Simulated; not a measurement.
# AlGeF+ (quartet): one geometry, many settings

Aim: run AlGeF+ (quartet) at one geometry under a spread of methods and options, and see what each costs and gives.

Method: the settings change from run to run; program: unnamed code, Gaussian basis.

37 further runs of the same task are left out: 10 for a known fault of the program, 13 that didn't finish, 14 set aside as unsound or not needed. Runs told in other sessions of the task aren't counted.

**1. The system**

The geometry is a PBE0/def2-TZVP stationary point (not a proven minimum) of the parent state, kept for this charge and spin. No spin-orbit coupling is included. The filled d shell of Ge may be among the frozen orbitals whatever the setting's name suggests.

3 atoms, charge 1, spin multiplicity 4.

Atoms are counted from 1 here; the program's logs count them from 0.

Bond lengths: F1–Al2 1.648 Å, Al2–Ge3 2.413 Å. Angles: F1–Al2–Ge3 180.0°.

Coordinates:

```xyz
3

F     0.0000    0.0000   -1.9031
Al    0.0000    0.0000   -0.2549
Ge    0.0000    0.0000    2.1580
```

**2. MP2 on ROHF/cc-pVDZ**

Contents of in.yaml:

```yaml
crystal:
  periodic: [false, false, false]
  atoms:
    - {symbol: F, position_ang: [0.000000, 0.000000, -1.903100]}
    - {symbol: Al, position_ang: [0.000000, 0.000000, -0.254900]}
    - {symbol: Ge, position_ang: [0.000000, 0.000000, 2.158000]}
basis:
  gaussian: {orbitals: cc-pVDZ}
total_charge: 1
magnetization: {spin_polarized: false, initial_magnetization: 3}
correlation: {method: mp2, electrons: outside_noble_gas}
scf: {lower_state_search: full}
output: {forces: true}
```

Started as:

```bash
$ dft run in.yaml --threads 1 --pin off --events-out ev --progress --plain --max-ram 2393MiB
```

The log of the run (excerpt; [...] marks lines left out):

```text
Functional definition: HF
  name "HF"
  cite "Fock, Z. Phys. 61, 126 (1930) doi:10.1007/BF01340294"
  parent pbe
[...]
638 factors; integrals over basis functions are off by at most 7.2e-4 eV
[...]
mean field -65754.52700260 eV, -2416.4342973264 hartree, gradient 4.6e-6 eV, S^2 3.750000; 6 other end points of the search recorded, 0 dependent functions left out
[...]
20 core orbitals not correlated: weight in the atoms' cores, before any rotation towards them, 1.000 or more for the frozen orbitals, at most 0.000 for the correlated occupied ones
reference -65754.52700260 eV, -2416.4342973264 hartree; 8, 5 occupied and 31, 34 virtual orbitals, 638 factors
second order -7.39429877 eV of doubles, -0.03391739 eV of singles
[...]
Total energy: -65761.95521876 eV, -2416.7072792352 hartree
Atom 0 at     0.000000     0.000000    -1.903100 Å, force    -0.000000    -0.000000    -0.470600 eV/Å
Atom 1 at     0.000000     0.000000    -0.254900 Å, force     0.000000     0.000000     1.016726 eV/Å
Atom 2 at     0.000000     0.000000     2.158000 Å, force     0.000000    -0.000000    -0.546126 eV/Å
Dipole moment:     0.000000    -0.000000     0.157087 e Å
```

It took 11 s on 1 thread of Arm Neoverse N1, shared host.

**3. MRCISD+Q(11,7)/STO-3G**

Contents of in.yaml:

```yaml
crystal:
  periodic: [false, false, false]
  atoms:
    - {symbol: F, position_ang: [0.000000, 0.000000, -1.903100]}
    - {symbol: Al, position_ang: [0.000000, 0.000000, -0.254900]}
    - {symbol: Ge, position_ang: [0.000000, 0.000000, 2.158000]}
basis:
  gaussian: {orbitals: STO-3G}
total_charge: 1
magnetization: {spin_polarized: false, initial_magnetization: 3}
correlation: {method: fic_mrcisd_q, electrons: outside_noble_gas, active_space: {window: {electrons: 11, orbitals: 7}}}
```

The command is unchanged.

The log of the run (excerpt; [...] marks lines left out):

```text
Functional definition: HF
  name "HF"
  cite "Fock, Z. Phys. 61, 126 (1930) doi:10.1007/BF01340294"
  parent pbe
[...]
336 factors; integrals over basis functions are off by at most 7.9e-5 eV
[...]
mean field -64997.19644668 eV, -2388.6029127333 hartree, gradient 1.5e-6 eV, S^2 3.750000; 0 other end points of the search recorded, 0 dependent functions left out
reference -64997.19644668 eV, -2388.6029127333 hartree; 28, 25 occupied and 4, 7 virtual orbitals, 336 factors
state -64997.19717929 eV, -2388.6029396562 hartree
contracted CI cycle   1: correlation 0.00000000 eV, 0.0000000000 hartree, residual 8.17e0 eV
contracted CI cycle   2: correlation -1.58507874 eV, -0.0582505692 hartree, residual 2.41e0 eV
contracted CI cycle   3: correlation -1.78645165 eV, -0.0656508874 hartree, residual 8.76e-1 eV
contracted CI cycle   4: correlation -1.80697140 eV, -0.0664049740 hartree, residual 2.48e-1 eV
contracted CI cycle   5: correlation -1.80883510 eV, -0.0664734640 hartree, residual 8.44e-2 eV
contracted CI cycle   6: correlation -1.80897410 eV, -0.0664785720 hartree, residual 2.75e-2 eV
contracted CI cycle   7: correlation -1.80899276 eV, -0.0664792578 hartree, residual 9.67e-3 eV
contracted CI cycle   8: correlation -1.80899502 eV, -0.0664793408 hartree, residual 4.26e-3 eV
contracted CI cycle   9: correlation -1.80899543 eV, -0.0664793559 hartree, residual 1.80e-3 eV
contracted CI cycle  10: correlation -1.80899550 eV, -0.0664793584 hartree, residual 8.08e-4 eV
state -64997.19717929 eV, -2388.6029396562 hartree; corrected -64999.13512657 eV, -2388.6741579052 hartree
WARN: 4 active orbitals are nearly empty or full. The corrections depend on them more than the energy does, and are more stable in an active space without them
Total energy: -64999.13512657 eV, -2388.6741579052 hartree
```

Run time: 2.4 s. Hardware: 1 thread of Arm Neoverse N1, shared host.

From the report: 12 determinants; active occupations 2.00, 2.00, 2.00, 2.00, 1.00, 1.00, 1.00. The report marks this result as in doubt.

**4. CASSCF(3,5)/cc-pVDZ**

Contents of in.yaml:

```yaml
crystal:
  periodic: [false, false, false]
  atoms:
    - {symbol: F, position_ang: [0.000000, 0.000000, -1.903100]}
    - {symbol: Al, position_ang: [0.000000, 0.000000, -0.254900]}
    - {symbol: Ge, position_ang: [0.000000, 0.000000, 2.158000]}
basis:
  gaussian: {orbitals: cc-pVDZ}
total_charge: 1
magnetization: {spin_polarized: false, initial_magnetization: 3}
hamiltonian: {pseudopotentials: {relativity: scalar}}
correlation: {active_space: {window: {electrons: 3, orbitals: 5}}}
```

Same command.

The log of the run:

```text
Functional definition: HF
  name "HF"
  cite "Fock, Z. Phys. 61, 126 (1930) doi:10.1007/BF01340294"
  parent pbe
  exchange = exact_x
  correlation = 0
638 factors; integrals over basis functions are off by at most 7.2e-4 eV
mean field evaluation 1: about -66225.2198 eV, gradient 6.0e1 eV
mean field evaluation 2: about -66225.2245 eV, gradient 6.0e1 eV
mean field evaluation 4: about -66232.8719 eV, gradient 8.0e0 eV
mean field evaluation 8: about -66233.1770 eV, gradient 2.7e-1 eV
mean field evaluation 16: about -66227.9973 eV, gradient 6.0e-1 eV
mean field evaluation 32: about -66233.1592 eV, gradient 4.1e-1 eV
mean field -66233.18415911 eV, -2434.0246233825 hartree, gradient 6.3e-7 eV, S^2 3.750000; 0 other end points of the search recorded, 0 dependent functions left out
reference -66233.18415911 eV, -2434.0246233825 hartree; 28, 25 occupied and 31, 34 virtual orbitals, 638 factors
state -66233.33114295 eV, -2434.0300249390 hartree
Total energy: -66233.33114295 eV, -2434.0300249390 hartree
Relativity: scalar
```

It took 11 s on 1 thread of Arm Neoverse N1, shared host.

From the report: 10 determinants; active occupations 1.00, 0.99, 0.99, 0.01, 0.01.

**5. HF (ROHF)/cc-pVDZ**

Changes to in.yaml since step 4:

```diff
@@ -10,3 +10,3 @@
 magnetization: {spin_polarized: false, initial_magnetization: 3}
-hamiltonian: {pseudopotentials: {relativity: scalar}}
-correlation: {active_space: {window: {electrons: 3, orbitals: 5}}}
+hamiltonian: {xc: hf, pseudopotentials: {relativity: scalar}}
+output: {forces: true, orbitals: {seedname: orbitals}}
```

The command is unchanged.

The log of the run (excerpt; [...] marks lines left out):

```text
Functional definition: HF
  name "HF"
  cite "Fock, Z. Phys. 61, 126 (1930) doi:10.1007/BF01340294"
  parent pbe
[...]
638 factors; integrals over basis functions are off by at most 7.2e-4 eV
[...]
mean field -66233.18415911 eV, -2434.0246233825 hartree, gradient 2.1e-5 eV, S^2 3.750000; 2 other end points of the search recorded, 0 dependent functions left out
[...]
reference -66233.18415911 eV, -2434.0246233825 hartree; 28, 25 occupied and 31, 34 virtual orbitals, 638 factors
Total energy: -66233.18415911 eV, -2434.0246233825 hartree
Relativity: scalar
Atom 0 at     0.000000     0.000000    -1.903100 Å, force    -0.000000     0.000000     0.518139 eV/Å
Atom 1 at     0.000000     0.000000    -0.254900 Å, force     0.000000     0.000000     0.512922 eV/Å
Atom 2 at     0.000000     0.000000     2.158000 Å, force     0.000000    -0.000000    -1.031060 eV/Å
Dipole moment:    -0.000000     0.000000     0.162268 e Å
```

It took 4 s on 1 thread of Arm Neoverse N1, shared host.

**6. CCSD(T) on UHF/cc-pVDZ**

Contents of in.yaml:

```yaml
crystal:
  periodic: [false, false, false]
  atoms:
    - {symbol: F, position_ang: [0.000000, 0.000000, -1.903100]}
    - {symbol: Al, position_ang: [0.000000, 0.000000, -0.254900]}
    - {symbol: Ge, position_ang: [0.000000, 0.000000, 2.158000]}
basis:
  gaussian: {orbitals: cc-pVDZ}
total_charge: 1
magnetization: {spin_polarized: true, initial_magnetization: 3}
correlation: {method: ccsd_t, electrons: outside_noble_gas}
scf: {lower_state_search: full}
output: {forces: true}
```

The command is unchanged.

The log of the run (excerpt; [...] marks lines left out):

```text
Functional definition: HF
  name "HF"
  cite "Fock, Z. Phys. 61, 126 (1930) doi:10.1007/BF01340294"
  parent pbe
[...]
638 factors; integrals over basis functions are off by at most 7.2e-4 eV
[...]
mean field -65754.61965021 eV, -2416.4377020634 hartree, gradient 2.9e-6 eV, S^2 3.764200; 6 other end points of the search recorded, 0 dependent functions left out
determinant -65754.61965021 eV, -2416.4377020634 hartree, with singles and doubles -65762.40668679 eV, -2416.7238703791 hartree
determinant -65752.01092309 eV, -2416.3418331097 hartree, with singles and doubles -65759.71041651 eV, -2416.6247842741 hartree
20 core orbitals not correlated: weight in the atoms' cores, before any rotation towards them, 1.000 or more for the frozen orbitals, at most 0.000 for the correlated occupied ones
reference -65754.61965021 eV, -2416.4377020634 hartree; 8, 5 occupied and 31, 34 virtual orbitals, 638 factors
second order -7.33216123 eV of doubles, -0.00000000 eV of singles
cycle   1  -7.78926496 eV  change   -2.2e-3 eV  update   2.3e-3
[...]
cycle   9  -7.78988194 eV  change    3.5e-6 eV  update   1.1e-6
perturbative correction -0.19507115 eV, -0.0071687324 hartree
[...]
Total energy: -65762.60460330 eV, -2416.7311436769 hartree
Atom 0 at     0.000000     0.000000    -1.903100 Å, force     0.000000    -0.000000    -0.494273 eV/Å
Atom 1 at     0.000000     0.000000    -0.254900 Å, force     0.000000    -0.000000     0.924932 eV/Å
Atom 2 at     0.000000     0.000000     2.158000 Å, force     0.000000    -0.000000    -0.430659 eV/Å
Dipole moment:     0.000000     0.000000     0.156664 e Å
```

Run time: 21 s. Hardware: 1 thread of Arm Neoverse N1, shared host.

From the report: ⟨S²⟩ of the determinant 3.764 (pure quartet: 3.75); correlation -7.9850 eV; T1 0.027; largest double amplitude 0.07.

**7. BCCD(T)/cc-pVDZ**

Contents of in.yaml:

```yaml
crystal:
  periodic: [false, false, false]
  atoms:
    - {symbol: F, position_ang: [0.000000, 0.000000, -1.903100]}
    - {symbol: Al, position_ang: [0.000000, 0.000000, -0.254900]}
    - {symbol: Ge, position_ang: [0.000000, 0.000000, 2.158000]}
basis:
  gaussian: {orbitals: cc-pVDZ, point_charges: [{charge: -1.00, position_ang: [2.536, -0.158, -0.573]}]}
total_charge: 1
magnetization: {spin_polarized: false, initial_magnetization: 3}
hamiltonian: {xc: {name: r2SCAN}}
correlation: {method: bccd_t, electrons: outside_noble_gas}
accuracy: high
scf: {omitted_lower_state_checks: [cluster_reference]}
output: {forces: true}
```

The command is unchanged.

The log of the run (excerpt; [...] marks lines left out):

```text
Functional definition: r2SCAN
  name "r2SCAN"
  cite "Furness, Kaplan, Ning, Perdew & Sun, J. Phys. Chem. Lett. 11, 8208 (2020) doi:10.1021/acs.jpclett.0c02405"
  cite "Furness, Kaplan, Ning, Perdew & Sun, J. Phys. Chem. Lett. 11, 9248 (2020) doi:10.1021/acs.jpclett.0c03077"
  parent r2scan
[...]
1116 factors; integrals over basis functions are off by at most 4.4e-9 eV
[...]
mean field -65826.12115079 eV, -2419.0653337441 hartree, gradient 4.1e-8 eV, S^2 3.750000; 1 other end points of the search recorded, 0 dependent functions left out
20 core orbitals not correlated: weight in the atoms' cores, before any rotation towards them, 0.999 or more for the frozen orbitals, at most 0.000 for the correlated occupied ones
reference -65759.89779646 eV, -2416.6316703604 hartree; 8, 5 occupied and 31, 34 virtual orbitals, 1116 factors
second order -7.78024442 eV of doubles, -0.34212966 eV of singles
cycle   1  -7.83807219 eV  change    2.7e-1 eV  update   1.1e-1
[...]
cycle  27  -8.18152532 eV  change   7.7e-10 eV  update   1.0e-9
perturbative correction -0.20992403 eV, -0.0077145658 hartree
[...]
Total energy: -65768.28924581 eV, -2416.9400504359 hartree
Atom 0 at     0.000000     0.000000    -1.903100 Å, force    -0.797063     0.049660    -0.615016 eV/Å
Atom 1 at     0.000000     0.000000    -0.254900 Å, force     3.935539    -0.245196     0.183752 eV/Å
Atom 2 at     0.000000     0.000000     2.158000 Å, force    -0.180317     0.011234    -0.286254 eV/Å
Dipole moment:     0.387423    -0.024138    -0.250262 e Å
Checks for a lower state left out: cluster_reference
```

Wall time 1.7 min (1 thread of Arm Neoverse N1, shared host); peak memory 0.37 GiB.

From the report: correlation -8.3914 eV; largest double amplitude 0.06.

**8. All runs side by side**

Where basis and cores are those of an earlier UCCSDT(Q)/cc-pVDZ run (-65762.6571 eV), and the records show the same count of frozen orbitals and kind of state, the miss against it is given; a blank cell means that this couldn't be shown. † marks a result that the program doubts.

```tsv
level	correlated	functions	energy (eV)	from UCCSDT(Q) (meV)	time
MP2 on ROHF/cc-pVDZ	outside noble gas	59	-65761.9552	701.9	11 s
MRCISD+Q(11,7)/STO-3G †	outside noble gas	32	-64999.1351		2.4 s
CASSCF(3,5)/cc-pVDZ (relativity set)		59	-66233.3311		11 s
HF (ROHF)/cc-pVDZ (relativity set)		59	-66233.1842		4 s
CCSD(T) on UHF/cc-pVDZ	outside noble gas	59	-65762.6046	52.5	21 s
BCCD(T)/cc-pVDZ (beside a point charge, on r2SCAN orbitals)	outside noble gas	59	-65768.2892		1.7 min
```

**9. What came out**

| quantity | value |
| --- | --- |
| runs | 6 |
| quickest | MRCISD+Q(11,7)/STO-3G †, 2.4 s |
| slowest | BCCD(T)/cc-pVDZ (beside a point charge, on r2SCAN orbitals), 1.7 min |

**Reading.** Total energies in different bases, with other cores or another treatment of relativity can't be set against each other. «valence» and «outside noble gas» are the program's key words; the logs give how many orbitals each freezes, and for Ga to Kr the 3d shell needn't follow the word's plain sense. BCCD(T)/cc-pVDZ (beside a point charge, on r2SCAN orbitals) took 42 times as long as MRCISD+Q(11,7)/STO-3G †; the jobs differ in more than the method. Among the correlated runs with a miss given, it spans +52 to +702 meV.
